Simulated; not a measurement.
# C5HF7: a spread of methods and bases

Aim: run C5HF7 under a spread of inputs, and see what each costs and gives.

Method: the settings change from run to run; program: unnamed code, Gaussian basis.

**1. The molecule**

The structure was relaxed beforehand with PBE0-D4 in a triple-zeta def2 set.

SMILES `FC1=C(F)C(F)(F)C(F)C1(F)F`, 13 atoms, charge 0, spin multiplicity 1.

Atoms are counted from 1 here; the program's logs count them from 0.

Bond lengths: F1–C2 1.310 Å, C2–C3 1.327 Å, C2–C10 1.493 Å, C3–F4 1.310 Å, C3–C5 1.493 Å, C5–F6 1.352 Å, C5–F7 1.346 Å, C5–C8 1.541 Å, C8–F9 1.351 Å, C8–C10 1.541 Å, C8–H13 1.093 Å, C10–F11 1.346 Å, C10–F12 1.352 Å. Angles: F1–C2–C3 127.3°, F1–C2–C10 120.7°, C3–C2–C10 112.1°, C2–C3–F4 127.3°, C2–C3–C5 112.1°, F4–C3–C5 120.7°, C3–C5–F6 111.4°, C3–C5–F7 111.9°, C3–C5–C8 103.7°, F6–C5–F7 106.9°, F6–C5–C8 111.5°, F7–C5–C8 111.5°, C5–C8–F9 112.3°, C5–C8–C10 105.2°, C5–C8–H13 108.5°, F9–C8–C10 112.3°, F9–C8–H13 109.7°, C10–C8–H13 108.5° and more.

Geometry (Å):

```csv
atom,x (Å),y (Å),z (Å)
F1,-2.0227,-1.2415,-1.1954
C2,-1.0520,-0.6721,-0.5252
C3,-0.9141,-0.6107,0.7931
F4,-1.7199,-1.1066,1.6989
C5,0.3309,0.1096,1.1935
F6,0.0779,1.0442,2.1374
F7,1.2514,-0.7267,1.7091
C8,0.8213,0.7499,-0.1197
F9,2.1632,0.6771,-0.2567
C10,0.0764,-0.0037,-1.2387
F11,0.8785,-0.8928,-1.8542
F12,-0.3752,0.8425,-2.1919
H13,0.5049,1.7959,-0.1353
```

**2. PBE/cc-pVTZ-DK**

Options: D3(BJ) with three-body dispersion, the search for lower states set to full.

Input file in.yaml:

```yaml
crystal:
  periodic: [false, false, false]
  atoms:
    - {symbol: F, position_ang: [-2.022748, -1.241513, -1.195449]}
    - {symbol: C, position_ang: [-1.052026, -0.672079, -0.525218]}
    - {symbol: C, position_ang: [-0.914079, -0.610650, 0.793093]}
    - {symbol: F, position_ang: [-1.719886, -1.106642, 1.698870]}
    - {symbol: C, position_ang: [0.330883, 0.109621, 1.193469]}
    - {symbol: F, position_ang: [0.077854, 1.044192, 2.137445]}
    - {symbol: F, position_ang: [1.251381, -0.726710, 1.709135]}
    - {symbol: C, position_ang: [0.821262, 0.749893, -0.119694]}
    - {symbol: F, position_ang: [2.163218, 0.677075, -0.256722]}
    - {symbol: C, position_ang: [0.076389, -0.003713, -1.238650]}
    - {symbol: F, position_ang: [0.878521, -0.892756, -1.854169]}
    - {symbol: F, position_ang: [-0.375159, 0.842452, -2.191879]}
    - {symbol: H, position_ang: [0.504888, 1.795928, -0.135333]}
basis:
  gaussian: {orbitals: cc-pVTZ-DK}
hamiltonian: {xc: {name: PBE}, dispersion: d3bjatm}
scf: {lower_state_search: full}
output: {forces: true}
```

The run is started by

```bash
$ dft run in.yaml --threads 4 --pin off --events-out ev --progress --plain --max-ram 66560MiB --backend cuda --devices 0, --max-vram 37GiB
```

Output, cut to the lines that bear on the results:

```text
Functional definition: PBE
  name "PBE"
  cite "Perdew, Burke & Ernzerhof, Phys. Rev. Lett. 77, 3865 (1996) doi:10.1103/PhysRevLett.77.3865"
  parent pbe
[...]
1907 factors; their error is unknown
[...]
mean field -24221.79236895 eV, -890.1344514385 hartree, gradient 3.7e-5 eV, S^2 0.000000; 0 other end points of the search recorded, 0 dependent functions left out
[...]
reference -24221.79239377 eV, -890.1344523505 hartree; 47, 47 occupied and 327, 327 virtual orbitals, 1907 factors
Total energy: -24222.11568574 eV, -890.1463331111 hartree
Relativity: scalar
Atom 0 at    -2.022748    -1.241513    -1.195449 Å, force    -0.647890    -0.373881    -0.446219 eV/Å
Atom 1 at    -1.052026    -0.672079    -0.525218 Å, force     0.295011     0.179800    -0.238844 eV/Å
Atom 2 at    -0.914079    -0.610650     0.793093 Å, force     0.336241     0.198161     0.155178 eV/Å
Atom 3 at    -1.719886    -1.106642     1.698870 Å, force    -0.538113    -0.324994     0.602887 eV/Å
Atom 4 at     0.330883     0.109621     1.193469 Å, force    -0.317030    -0.033158    -0.495073 eV/Å
Atom 5 at     0.077854     1.044192     2.137445 Å, force    -0.186297     0.632897     0.634073 eV/Å
Atom 6 at     1.251381    -0.726710     1.709135 Å, force     0.640414    -0.568929     0.320048 eV/Å
Atom 7 at     0.821262     0.749893    -0.119694 Å, force    -0.320017     0.100047     0.028824 eV/Å
Atom 8 at     2.163218     0.677075    -0.256722 Å, force     0.790279    -0.032716    -0.081169 eV/Å
Atom 9 at     0.076389    -0.003713    -1.238650 Å, force    -0.207593     0.015578     0.550788 eV/Å
Atom 10 at     0.878521    -0.892756    -1.854169 Å, force     0.565936    -0.602096    -0.391711 eV/Å
Atom 11 at    -0.375159     0.842452    -2.191879 Å, force    -0.319341     0.573648    -0.637387 eV/Å
Atom 12 at     0.504888     1.795928    -0.135333 Å, force    -0.091600     0.235644    -0.001396 eV/Å
Dipole moment:    -0.234432     0.130987     0.018427 e Å
```

Run time: 6.5 s. Hardware: 1 × H100 (card shared with other runs) with 4 threads of AMD EPYC 7R13, shared host; peak host memory 0.9 GiB.

Largest force 0.915 eV/Å, dipole 1.29 D.

**3. BLYP/cc-pVTZ**

Set apart from the defaults: unrestricted orbitals, the search for lower states set to off.

in.yaml, as its differences from that of step 2:

```diff
@@ -17,5 +17,6 @@
 basis:
-  gaussian: {orbitals: cc-pVTZ-DK}
-hamiltonian: {xc: {name: PBE}, dispersion: d3bjatm}
-scf: {lower_state_search: full}
+  gaussian: {orbitals: cc-pVTZ}
+magnetization: {spin_polarized: true, initial_magnetization: 0}
+hamiltonian: {xc: {name: BLYP}}
+scf: {lower_state_search: off}
 output: {forces: true}
```

The command is unchanged.

Output, cut to the lines that bear on the results:

```text
Functional definition: BLYP
  name "BLYP"
  cite "Becke, Phys. Rev. A 38, 3098 (1988) doi:10.1103/PhysRevA.38.3098"
  cite "Lee, Yang & Parr, Phys. Rev. B 37, 785 (1988) doi:10.1103/PhysRevB.37.785"
[...]
1902 factors; their error is unknown
[...]
mean field -24223.54621987 eV, -890.1989042708 hartree, gradient 7.6e-6 eV, S^2 0.000000; 0 other end points of the search recorded, 0 dependent functions left out
[...]
reference -24223.54650490 eV, -890.1989147454 hartree; 47, 47 occupied and 327, 327 virtual orbitals, 1902 factors
Total energy: -24223.54650490 eV, -890.1989147454 hartree
Atom 0 at    -2.022748    -1.241513    -1.195449 Å, force    -0.950452    -0.555309    -0.644740 eV/Å
Atom 1 at    -1.052026    -0.672079    -0.525218 Å, force     0.409681     0.239330     0.019538 eV/Å
Atom 2 at    -0.914079    -0.610650     0.793093 Å, force     0.394486     0.232563    -0.125675 eV/Å
[...]
Atom 5 at     0.077854     1.044192     2.137445 Å, force    -0.249126     0.909445     0.920406 eV/Å
Atom 6 at     1.251381    -0.726710     1.709135 Å, force     0.909991    -0.819599     0.497979 eV/Å
Atom 7 at     0.821262     0.749893    -0.119694 Å, force    -0.515878     0.415994     0.034596 eV/Å
Atom 8 at     2.163218     0.677075    -0.256722 Å, force     1.182580    -0.016824    -0.122960 eV/Å
Atom 9 at     0.076389    -0.003713    -1.238650 Å, force    -0.283530     0.011081     0.697683 eV/Å
Atom 10 at     0.878521    -0.892756    -1.854169 Å, force     0.795344    -0.870654    -0.597660 eV/Å
Atom 11 at    -0.375159     0.842452    -2.191879 Å, force    -0.442621     0.823276    -0.928765 eV/Å
Atom 12 at     0.504888     1.795928    -0.135333 Å, force    -0.037467     0.165584    -0.003795 eV/Å
Dipole moment:    -0.237223     0.135515     0.018508 e Å
Checks for a lower state left out: stability, starts, cluster_reference, orbital_swaps, neighbouring_geometries, increment
```

Wall time 7.5 s (1 × H100 (card shared with other runs) with 4 threads of AMD EPYC 7R13, shared host); peak host memory 0.93 GiB.

Largest force 1.322 eV/Å, dipole 1.32 D, ⟨S²⟩ 0.000.

**4. SPW92/pcseg-2**

Options: multiplicity 3, the search for lower states set to full.

in.yaml, as its differences from that of step 3:

```diff
@@ -17,6 +17,6 @@
 basis:
-  gaussian: {orbitals: cc-pVTZ}
-magnetization: {spin_polarized: true, initial_magnetization: 0}
-hamiltonian: {xc: {name: BLYP}}
-scf: {lower_state_search: off}
+  gaussian: {orbitals: pcseg-2}
+magnetization: {spin_polarized: true, initial_magnetization: 2}
+hamiltonian: {xc: {name: SPW92}}
+scf: {lower_state_search: full}
 output: {forces: true}
```

Same command.

Output, cut to the lines that bear on the results:

```text
Functional definition: SPW92
  name "SPW92"
  cite "Dirac, Proc. Camb. Phil. Soc. 26, 376 (1930) doi:10.1017/S0305004100016108"
  cite "Slater, Phys. Rev. 81, 385 (1951) doi:10.1103/PhysRev.81.385"
  cite "Perdew & Wang, Phys. Rev. B 45, 13244 (1992) doi:10.1103/PhysRevB.45.13244"
[...]
1937 factors; their error is unknown
[...]
mean field -24056.87130262 eV, -884.0737140382 hartree, gradient 4.6e-5 eV, S^2 2.003015; 15 other end points of the search recorded, 0 dependent functions left out
[...]
reference -24056.87133868 eV, -884.0737153633 hartree; 48, 46 occupied and 326, 328 virtual orbitals, 1937 factors
Total energy: -24056.87133868 eV, -884.0737153633 hartree
Atom 0 at    -2.022748    -1.241513    -1.195449 Å, force    -0.152340    -0.126138     0.260828 eV/Å
Atom 1 at    -1.052026    -0.672079    -0.525218 Å, force    -0.186034     0.119578    -9.292770 eV/Å
[...]
Atom 3 at    -1.719886    -1.106642     1.698870 Å, force    -0.201712    -0.148124    -0.211000 eV/Å
Atom 4 at     0.330883     0.109621     1.193469 Å, force    -1.315760    -0.298931    -0.536207 eV/Å
Atom 5 at     0.077854     1.044192     2.137445 Å, force     0.156807     0.223088     0.357459 eV/Å
Atom 6 at     1.251381    -0.726710     1.709135 Å, force     0.576321    -0.200635     0.271531 eV/Å
Atom 7 at     0.821262     0.749893    -0.119694 Å, force     0.233821    -0.634564     0.005103 eV/Å
Atom 8 at     2.163218     0.677075    -0.256722 Å, force    -0.071826    -0.032788     0.009044 eV/Å
Atom 9 at     0.076389    -0.003713    -1.238650 Å, force    -1.173679    -0.235658     0.821611 eV/Å
Atom 10 at     0.878521    -0.892756    -1.854169 Å, force     0.509706    -0.230301    -0.365091 eV/Å
Atom 11 at    -0.375159     0.842452    -2.191879 Å, force     0.077431     0.187740    -0.401114 eV/Å
Atom 12 at     0.504888     1.795928    -0.135333 Å, force    -0.189158     0.401032     0.001106 eV/Å
Dipole moment:    -0.339621     0.104251     0.030680 e Å
```

It took 34 s on 1 × H100 (card shared with other runs) with 4 threads of AMD EPYC 7R13, shared host; peak host memory 0.95 GiB.

Largest force 9.295 eV/Å, dipole 1.71 D, ⟨S²⟩ 2.003.

**5. B3LYP/aug-cc-pVDZ**

Set apart from the defaults: charge +1, multiplicity 2, density fitting with cc-pVTZ-jkfit.

in.yaml, as its differences from that of step 4:

```diff
@@ -17,6 +17,6 @@
 basis:
-  gaussian: {orbitals: pcseg-2}
-magnetization: {spin_polarized: true, initial_magnetization: 2}
-hamiltonian: {xc: {name: SPW92}}
-scf: {lower_state_search: full}
+  gaussian: {orbitals: aug-cc-pVDZ, fitting: {mean_field: cc-pVTZ-jkfit}}
+total_charge: 1
+magnetization: {spin_polarized: true, initial_magnetization: 1}
+hamiltonian: {xc: {name: B3LYP}}
 output: {forces: true}
```

The command is unchanged.

Output, cut to the lines that bear on the results:

```text
Functional definition: B3LYP
  name "B3LYP"
  cite "Stephens, Devlin, Chabalowski & Frisch, J. Phys. Chem. 98, 11623 (1994) doi:10.1021/j100096a001"
  cite "Becke, Phys. Rev. A 38, 3098 (1988) doi:10.1103/PhysRevA.38.3098"
  cite "Lee, Yang & Parr, Phys. Rev. B 37, 785 (1988) doi:10.1103/PhysRevB.37.785"
  cite "Vosko, Wilk & Nusair, Can. J. Phys. 58, 1200 (1980) doi:10.1139/p80-159"
[...]
978 factors; integrals over basis functions are off by at most 2.4e-1 eV
[...]
mean field -24209.25832972 eV, -889.6738339924 hartree, gradient 1.3e-5 eV, S^2 0.751991; 7 other end points of the search recorded, 0 dependent functions left out
[...]
reference -24209.25867350 eV, -889.6738466261 hartree; 47, 46 occupied and 238, 239 virtual orbitals, 978 factors
Total energy: -24209.25867350 eV, -889.6738466261 hartree
[...]
Atom 3 at    -1.719886    -1.106642     1.698870 Å, force     0.761093     0.498751    -1.347529 eV/Å
Atom 4 at     0.330883     0.109621     1.193469 Å, force     1.581473     1.094416     0.908956 eV/Å
Atom 5 at     0.077854     1.044192     2.137445 Å, force    -0.493472    -0.042687    -0.105765 eV/Å
Atom 6 at     1.251381    -0.726710     1.709135 Å, force    -0.296409    -0.548198    -0.227110 eV/Å
Atom 7 at     0.821262     0.749893    -0.119694 Å, force     0.405409     0.327186    -0.057668 eV/Å
Atom 8 at     2.163218     0.677075    -0.256722 Å, force     0.002032    -0.085832     0.003787 eV/Å
Atom 9 at     0.076389    -0.003713    -1.238650 Å, force     1.348994     0.990886    -1.312770 eV/Å
Atom 10 at     0.878521    -0.892756    -1.854169 Å, force    -0.237812    -0.522103     0.332885 eV/Å
Atom 11 at    -0.375159     0.842452    -2.191879 Å, force    -0.460547    -0.028024     0.208887 eV/Å
Atom 12 at     0.504888     1.795928    -0.135333 Å, force    -0.108742     0.275851    -0.001476 eV/Å
Dipole moment:    -0.833264    -0.119592     0.092765 e Å
```

It took 18 s on 1 × H100 (card shared with other runs) with 4 threads of AMD EPYC 7R13, shared host; peak host memory 0.87 GiB.

Largest force 6.214 eV/Å, ⟨S²⟩ 0.752.

**6. SVWN5/def2-TZVPP**

Set apart from the defaults: a grid of angular degree 23, the search for lower states set to full.

in.yaml, as its differences from that of step 5:

```diff
@@ -17,6 +17,5 @@
 basis:
-  gaussian: {orbitals: aug-cc-pVDZ, fitting: {mean_field: cc-pVTZ-jkfit}}
-total_charge: 1
-magnetization: {spin_polarized: true, initial_magnetization: 1}
-hamiltonian: {xc: {name: B3LYP}}
+  gaussian: {orbitals: def2-TZVPP, final_grid: {core_spheres: 8, valence_spheres: 7, degree: 23}}
+hamiltonian: {xc: {name: SVWN5}}
+scf: {lower_state_search: full}
 output: {forces: true}
```

The command is unchanged.

Output, cut to the lines that bear on the results:

```text
Functional definition: SVWN5
  name "SVWN5"
  cite "Dirac, Proc. Camb. Phil. Soc. 26, 376 (1930) doi:10.1017/S0305004100016108"
  cite "Slater, Phys. Rev. 81, 385 (1951) doi:10.1103/PhysRev.81.385"
  cite "Vosko, Wilk & Nusair, Can. J. Phys. 58, 1200 (1980) doi:10.1139/p80-159"
[...]
2051 factors; their error is unknown
[...]
mean field -24062.87947709 eV, -884.2945103774 hartree, gradient 9.4e-6 eV, S^2 0.000000; 0 other end points of the search recorded, 0 dependent functions left out
[...]
reference -24062.87950136 eV, -884.2945112696 hartree; 47, 47 occupied and 339, 339 virtual orbitals, 2051 factors
Total energy: -24062.87950136 eV, -884.2945112696 hartree
Atom 0 at    -2.022748    -1.241513    -1.195449 Å, force     0.096087     0.068485     0.056212 eV/Å
Atom 1 at    -1.052026    -0.672079    -0.525218 Å, force     0.043142     0.022173    -0.490572 eV/Å
[...]
Atom 3 at    -1.719886    -1.106642     1.698870 Å, force     0.081739     0.062095    -0.080904 eV/Å
Atom 4 at     0.330883     0.109621     1.193469 Å, force    -0.152555    -0.045831    -0.165021 eV/Å
Atom 5 at     0.077854     1.044192     2.137445 Å, force    -0.009651    -0.019517    -0.010698 eV/Å
Atom 6 at     1.251381    -0.726710     1.709135 Å, force     0.021786     0.044525    -0.058091 eV/Å
Atom 7 at     0.821262     0.749893    -0.119694 Å, force     0.111120    -0.473108     0.010419 eV/Å
Atom 8 at     2.163218     0.677075    -0.256722 Å, force    -0.108528    -0.088882     0.015498 eV/Å
Atom 9 at     0.076389    -0.003713    -1.238650 Å, force    -0.114728    -0.028986     0.196475 eV/Å
Atom 10 at     0.878521    -0.892756    -1.854169 Å, force     0.032886     0.049468     0.047990 eV/Å
Atom 11 at    -0.375159     0.842452    -2.191879 Å, force    -0.007045    -0.018356     0.014210 eV/Å
Atom 12 at     0.504888     1.795928    -0.135333 Å, force    -0.137586     0.361144    -0.002432 eV/Å
Dipole moment:    -0.243908     0.149260     0.018567 e Å
```

Wall time 4.8 s (1 × H100 (card shared with other runs) with 4 threads of AMD EPYC 7R13, shared host); peak host memory 0.88 GiB.

Largest force 0.493 eV/Å, dipole 1.38 D.

**7. B97M-V/cc-pVTZ-DK**

Options: atoms shaken by 0.15 Å.

Input file in.yaml:

```yaml
crystal:
  periodic: [false, false, false]
  atoms:
    - {symbol: F, position_ang: [-1.935471, -1.351871, -1.343217]}
    - {symbol: C, position_ang: [-0.918541, -0.905477, -0.717909]}
    - {symbol: C, position_ang: [-0.863866, -0.503625, 0.827056]}
    - {symbol: F, position_ang: [-1.576167, -0.829559, 1.612463]}
    - {symbol: C, position_ang: [0.208452, 0.189753, 1.257899]}
    - {symbol: F, position_ang: [0.128717, 0.986770, 2.026081]}
    - {symbol: F, position_ang: [1.202203, -1.025109, 1.607267]}
    - {symbol: C, position_ang: [0.922074, 0.772284, -0.222748]}
    - {symbol: F, position_ang: [2.078637, 0.884491, -0.129718]}
    - {symbol: C, position_ang: [-0.170497, 0.056118, -1.106654]}
    - {symbol: F, position_ang: [1.093094, -0.860616, -1.760414]}
    - {symbol: F, position_ang: [-0.240715, 1.021500, -2.511521]}
    - {symbol: H, position_ang: [0.651776, 1.610827, -0.196544]}
basis:
  gaussian: {orbitals: cc-pVTZ-DK}
hamiltonian: {xc: {name: B97M-V}}
output: {forces: true}
```

Launched as before.

Output, cut to the lines that bear on the results:

```text
Functional definition: B97M-V
  name "B97M-V"
  cite "Mardirossian & Head-Gordon, J. Chem. Phys. 142, 074111 (2015) doi:10.1063/1.4907719"
  cite "Becke, J. Chem. Phys. 107, 8554 (1997) doi:10.1063/1.475007"
  cite "Vydrov & Van Voorhis, J. Chem. Phys. 133, 244103 (2010) doi:10.1063/1.3521275"
  # Of w^i u^j: cxij and so on, Table III.
[...]
  gx(w, u) = cx00 + cx01*u + cx02*u^2 + (cx10 + cx11*u)*w
  gss(w, u) = css00 + css02*u^2 + css10*w + (css32*w^3 + css42*w^4)*u^2
  gos(w, u) = cos00 + cos01*u + cos03*u^3 + cos10*w + cos32*w^3*u^2
[...]
      + integral(e_c_pw_mod_opposite_spin*gos(b97_w_opposite, b97_u_opposite)) + vv10(b, c)
1907 factors; their error is unknown
[...]
mean field -24226.05860079 eV, -890.2912325668 hartree, gradient 5.6e-5 eV, S^2 0.000000; 0 other end points of the search recorded, 0 dependent functions left out
[...]
Atom 3 at    -1.576167    -0.829559     1.612463 Å, force   -12.201192    -5.872525    11.875728 eV/Å
Atom 4 at     0.208452     0.189753     1.257899 Å, force     8.983914    -9.891086   -15.074919 eV/Å
Atom 5 at     0.128717     0.986770     2.026081 Å, force    -1.152075    11.409682    13.462513 eV/Å
Atom 6 at     1.202203    -1.025109     1.607267 Å, force    -1.563743     2.317695     0.209729 eV/Å
Atom 7 at     0.922074     0.772284    -0.222748 Å, force   -11.943309   -10.617757     3.188509 eV/Å
Atom 8 at     2.078637     0.884491    -0.129718 Å, force    12.913075    -1.932279    -1.062059 eV/Å
Atom 9 at    -0.170497     0.056118    -1.106654 Å, force    12.046533     5.110848    -8.019111 eV/Å
Atom 10 at     1.093094    -0.860616    -1.760414 Å, force    -0.918164     0.363332    -0.319580 eV/Å
Atom 11 at    -0.240715     1.021500    -2.511521 Å, force    -0.919567    -2.346771     3.534232 eV/Å
Atom 12 at     0.651776     1.610827    -0.196544 Å, force    -5.684298    12.447143     0.188023 eV/Å
Dipole moment:    -0.786802     0.282690     1.051609 e Å
```

Wall time 7.5 s (1 × H100 (card shared with other runs) with 4 threads of AMD EPYC 7R13, shared host); peak host memory 0.99 GiB.

Largest force 20.144 eV/Å, dipole 6.45 D.

**8. PBE0/ANO-RCC-VTZP**

Set apart from the defaults: charge +1, multiplicity 2, atoms shaken by 0.03 Å, density fitting with cc-pVTZ-jkfit, D3(BJ) with three-body dispersion, relativity set to none.

Input file in.yaml:

```yaml
crystal:
  periodic: [false, false, false]
  atoms:
    - {symbol: F, position_ang: [-2.028321, -1.268458, -1.149982]}
    - {symbol: C, position_ang: [-0.976543, -0.706016, -0.484693]}
    - {symbol: C, position_ang: [-0.959138, -0.589005, 0.786535]}
    - {symbol: F, position_ang: [-1.707158, -1.136561, 1.693697]}
    - {symbol: C, position_ang: [0.390696, 0.108249, 1.163598]}
    - {symbol: F, position_ang: [0.015749, 1.093213, 2.165878]}
    - {symbol: F, position_ang: [1.254320, -0.731872, 1.689365]}
    - {symbol: C, position_ang: [0.872162, 0.748134, -0.158502]}
    - {symbol: F, position_ang: [2.241080, 0.682414, -0.241739]}
    - {symbol: C, position_ang: [0.065740, 0.033621, -1.206070]}
    - {symbol: F, position_ang: [0.865682, -0.881123, -1.839804]}
    - {symbol: F, position_ang: [-0.361886, 0.821826, -2.210547]}
    - {symbol: H, position_ang: [0.493031, 1.826318, -0.133610]}
basis:
  gaussian: {orbitals: ANO-RCC-VTZP, fitting: {mean_field: cc-pVTZ-jkfit}}
total_charge: 1
magnetization: {spin_polarized: true, initial_magnetization: 1}
hamiltonian: {xc: {name: PBE0}, dispersion: d3bjatm, pseudopotentials: {relativity: none}}
output: {forces: true}
```

The command is unchanged.

Output, cut to the lines that bear on the results:

```text
Functional definition: PBE0
  name "PBE0"
  cite "Adamo & Barone, J. Chem. Phys. 110, 6158 (1999) doi:10.1063/1.478522"
  cite "Perdew, Burke & Ernzerhof, Phys. Rev. Lett. 77, 3865 (1996) doi:10.1103/PhysRevLett.77.3865"
  parent pbe
[...]
978 factors; integrals over basis functions are off by at most 4.0e-1 eV
[...]
mean field -24190.68607060 eV, -888.9913160587 hartree, gradient 1.8e-5 eV, S^2 0.752939; 4 other end points of the search recorded, 0 dependent functions left out
[...]
reference -24190.68612462 eV, -888.9913180440 hartree; 47, 46 occupied and 327, 328 virtual orbitals, 978 factors
WARN: the results are in doubt because the basis set is contracted for relativity, which is off
Total energy: -24190.96257806 eV, -889.0014775205 hartree
Atom 0 at    -2.028321    -1.268458    -1.149982 Å, force     3.261361     1.394936     1.798435 eV/Å
[...]
Atom 3 at    -1.707158    -1.136561     1.693697 Å, force     0.946436     1.100922    -1.914749 eV/Å
Atom 4 at     0.390696     0.108249     1.163598 Å, force    -1.042548     2.050616     2.692411 eV/Å
Atom 5 at     0.015749     1.093213     2.165878 Å, force     0.927808    -2.184729    -2.409994 eV/Å
Atom 6 at     1.254320    -0.731872     1.689365 Å, force    -0.586822     0.182462    -0.193498 eV/Å
Atom 7 at     0.872162     0.748134    -0.158502 Å, force     0.776182     2.017878     1.801114 eV/Å
Atom 8 at     2.241080     0.682414    -0.241739 Å, force    -2.023850    -0.009506    -0.387814 eV/Å
Atom 9 at     0.065740     0.033621    -1.206070 Å, force     2.749635    -0.170541    -3.916807 eV/Å
Atom 10 at     0.865682    -0.881123    -1.839804 Å, force    -0.638536    -0.131288     0.873708 eV/Å
Atom 11 at    -0.361886     0.821826    -2.210547 Å, force    -0.538990    -0.284257     1.339319 eV/Å
Atom 12 at     0.493031     1.826318    -0.133610 Å, force     0.732752    -1.104155    -0.082122 eV/Å
Dipole moment:    -0.753089    -0.131288     0.102604 e Å
In doubt: the basis set is contracted for relativity, which is off
```

It took 14 s on 1 × H100 (card shared with other runs) with 4 threads of AMD EPYC 7R13, shared host; peak host memory 1.4 GiB.

Largest force 11.069 eV/Å, ⟨S²⟩ 0.753. The log holds a warning on this run.

(Continued in part 2 of 2.)
